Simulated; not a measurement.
Crystal: CrAuS2.

```
Au Cr S
1.0
     1.77062    1.02227    7.10803
    -1.77062    1.02227    7.10803
     0.00000   -2.04454    7.10803
Au Cr S
1 1 2
Direct
  0.00000 0.00000 0.00000
  0.50000 0.50000 0.50000
  0.10768 0.10768 0.10768
  0.89232 0.89232 0.89232
```

The cell comes from a database or a generator and needn't be the stable form of this composition.

Alike in all runs: program unnamed; functional PBEsol; potentials or basis built-in PAW; cutoff 420 eV (not typed: the program's choice for these potentials); k mesh 9 × 9 × 9; occupations fermi-dirac, width 0.05 eV.

Starts and where they ended:

```csv
start,free energy over the lowest (meV/atom),net moment (μB),site or absolute moments (μB),gap
"collinear spin, ferromagnetic start of up to 3 μB",0.0,3.00,Au -0.00; Cr +2.65; S -0.04,0.53 eV
no spin polarisation,271.9,-,-,none (metal or under the smearing width)
"collinear spin, ferromagnetic start of up to 4.5 μB",0.0,3.00,Au -0.00; Cr +2.65; S -0.04,0.53 eV
"collinear spin, random start of up to 0.8 μB",0.0,3.00,Au -0.00; Cr +2.65; S -0.04,0.53 eV
```

Allowing spin polarisation gains 272 meV/atom. A still lower state may exist.

Caveats: odd divisions of the mesh miss points on the zone boundary, where band edges often lie, so the gap on the mesh can be too wide (some runs); spin-orbit coupling is left out, which moves the levels of the heavy elements (some runs); a cell with one magnetic atom can't hold antiferromagnetic order, which such compounds often take (some runs).

Time and hardware: 4 timed runs behind this (PBEsol single point; inputs of 4 atoms) needed 8.8 to 26 s of wall time each, on one thread of Intel Xeon at 2.3 GHz. Launch command: `dft run input.yaml --threads 1 --pin off --max-ram 3584MiB --backend cpu --events-out ev --progress --plain --runs-dir out`. The hosts were shared, so the times are rough. The program was a development build.
